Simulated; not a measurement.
# Ta4N5: the cost of one run

Computed with an electronic-structure code (DFT PBE, scalar-relativistic, plane waves, PAW, unless a step's input says otherwise).

## Step 1: The starting structure

It takes space group I4/m (No. 87, tetragonal). The conventional cell has a = 6.873 Å, b = 6.873 Å, c = 4.275 Å, α = 90.00°, β = 90.00°, γ = 90.00°. Ta (site symmetry m) has 6 N at 2.07 to 2.21 Å in its first shell of neighbours. Around N (site symmetry 4/m) lie 4 Ta at 2.07 Å. N (site symmetry m) is surrounded by 5 Ta at 2.15 to 2.21 Å.

Coordinates:

```cif
data_structure
_symmetry_space_group_name_H-M 'I4/m'
_symmetry_Int_Tables_number 87
_cell_length_a 6.8725
_cell_length_b 6.8725
_cell_length_c 4.2750
_cell_angle_alpha 90.000
_cell_angle_beta 90.000
_cell_angle_gamma 90.000
_cell_volume 201.91
loop_
_atom_site_label
_atom_site_type_symbol
_atom_site_symmetry_multiplicity
_atom_site_Wyckoff_symbol
_atom_site_fract_x
_atom_site_fract_y
_atom_site_fract_z
_atom_site_occupancy
Ta1 Ta 8 h 0.60542 0.78282 0.00000 1
N1 N 2 b 0.00000 0.00000 0.50000 1
N2 N 8 h 0.30904 0.90847 0.00000 1
```

The runs take a perfect supercell of 54 atoms; the defect goes to fractional position (0.500, 0.500, 0.000).

## Step 2: The perfect supercell

Input file input.yaml:

```yaml
crystal:
  lattice:
    - [3.43627, -3.43627, -6.412429]
    - [-3.436271, 3.436271, -6.412429]
    - [6.872541, 6.872541, -4.274953]
  atoms:
    - { symbol: Ta, position: [0.346591, 0.523994, 0.194123] }
    - { symbol: Ta, position: [0.346591, 0.523994, 0.694123] }
    - { symbol: Ta, position: [0.679924, 0.857327, 0.194123] }
    - { symbol: Ta, position: [0.679924, 0.857327, 0.694123] }
    - { symbol: Ta, position: [0.013258, 0.19066, 0.194123] }
    - { symbol: Ta, position: [0.013258, 0.19066, 0.694123] }
    - { symbol: Ta, position: [0.664556, 0.27631, 0.088701] }
    - { symbol: Ta, position: [0.664556, 0.27631, 0.588701] }
    - { symbol: Ta, position: [0.997889, 0.609643, 0.088701] }
    - { symbol: Ta, position: [0.997889, 0.609643, 0.588701] }
    - { symbol: Ta, position: [0.331223, 0.942976, 0.088701] }
    - { symbol: Ta, position: [0.331223, 0.942976, 0.588701] }
    - { symbol: Ta, position: [0.668777, 0.057024, 0.411299] }
    - { symbol: Ta, position: [0.668777, 0.057024, 0.911299] }
    - { symbol: Ta, position: [0.002111, 0.390357, 0.411299] }
    - { symbol: Ta, position: [0.002111, 0.390357, 0.911299] }
    - { symbol: Ta, position: [0.335444, 0.72369, 0.411299] }
    - { symbol: Ta, position: [0.335444, 0.72369, 0.911299] }
    - { symbol: Ta, position: [0.986742, 0.80934, 0.305877] }
    - { symbol: Ta, position: [0.986742, 0.80934, 0.805877] }
    - { symbol: Ta, position: [0.320076, 0.142673, 0.305877] }
    - { symbol: Ta, position: [0.320076, 0.142673, 0.805877] }
    - { symbol: Ta, position: [0.653409, 0.476006, 0.305877] }
    - { symbol: Ta, position: [0.653409, 0.476006, 0.805877] }
    - { symbol: "N", position: [0.5, 0.5, 0.0] }
    - { symbol: "N", position: [0.5, 0.5, 0.5] }
    - { symbol: "N", position: [0.833334, 0.833333, 0.0] }
    - { symbol: "N", position: [0.833334, 0.833333, 0.5] }
    - { symbol: "N", position: [0.166666, 0.166667, 0.0] }
    - { symbol: "N", position: [0.166666, 0.166667, 0.5] }
    - { symbol: "N", position: [0.164035, 0.763463, 0.108753] }
    - { symbol: "N", position: [0.164035, 0.763463, 0.608753] }
    - { symbol: "N", position: [0.497369, 0.096796, 0.108753] }
    - { symbol: "N", position: [0.497369, 0.096796, 0.608753] }
    - { symbol: "N", position: [0.830702, 0.430129, 0.108753] }
    - { symbol: "N", position: [0.830702, 0.430129, 0.608753] }
    - { symbol: "N", position: [0.508849, 0.291342, 0.299714] }
    - { symbol: "N", position: [0.508849, 0.291342, 0.799714] }
    - { symbol: "N", position: [0.842182, 0.624676, 0.299714] }
    - { symbol: "N", position: [0.842182, 0.624676, 0.799714] }
    - { symbol: "N", position: [0.175515, 0.958009, 0.299714] }
    - { symbol: "N", position: [0.175515, 0.958009, 0.799714] }
    - { symbol: "N", position: [0.824485, 0.041991, 0.200286] }
    - { symbol: "N", position: [0.824485, 0.041991, 0.700286] }
    - { symbol: "N", position: [0.157818, 0.375324, 0.200286] }
    - { symbol: "N", position: [0.157818, 0.375324, 0.700286] }
    - { symbol: "N", position: [0.491151, 0.708658, 0.200286] }
    - { symbol: "N", position: [0.491151, 0.708658, 0.700286] }
    - { symbol: "N", position: [0.169298, 0.569871, 0.391247] }
    - { symbol: "N", position: [0.169298, 0.569871, 0.891247] }
    - { symbol: "N", position: [0.502631, 0.903204, 0.391247] }
    - { symbol: "N", position: [0.502631, 0.903204, 0.891247] }
    - { symbol: "N", position: [0.835965, 0.236537, 0.391247] }
    - { symbol: "N", position: [0.835965, 0.236537, 0.891247] }
basis:
  ecutwfc: 420
  fft_grid_basis: typed
kpoints:
  mp_grid: { grid: [2, 2, 1] }
hamiltonian:
  xc: pbe
  pseudopotentials: { kind: paw }
scf:
  occupations: { method: gaussian, width: 0.05 }
output:
  forces: true
  stress: false
  eigenvalues: true
  bader: false
  write_density: true
  volumetric_format: npy
```

Run with:

```sh
$ dft run input.yaml --threads 8 --pin off --max-ram 16384MiB --backend cpu --events-out ev --progress --plain --runs-dir out
```

What time and memory should one allow on 8 threads of Arm Neoverse N1, shared host?

About 18 s, with a peak of 3.2 GiB.
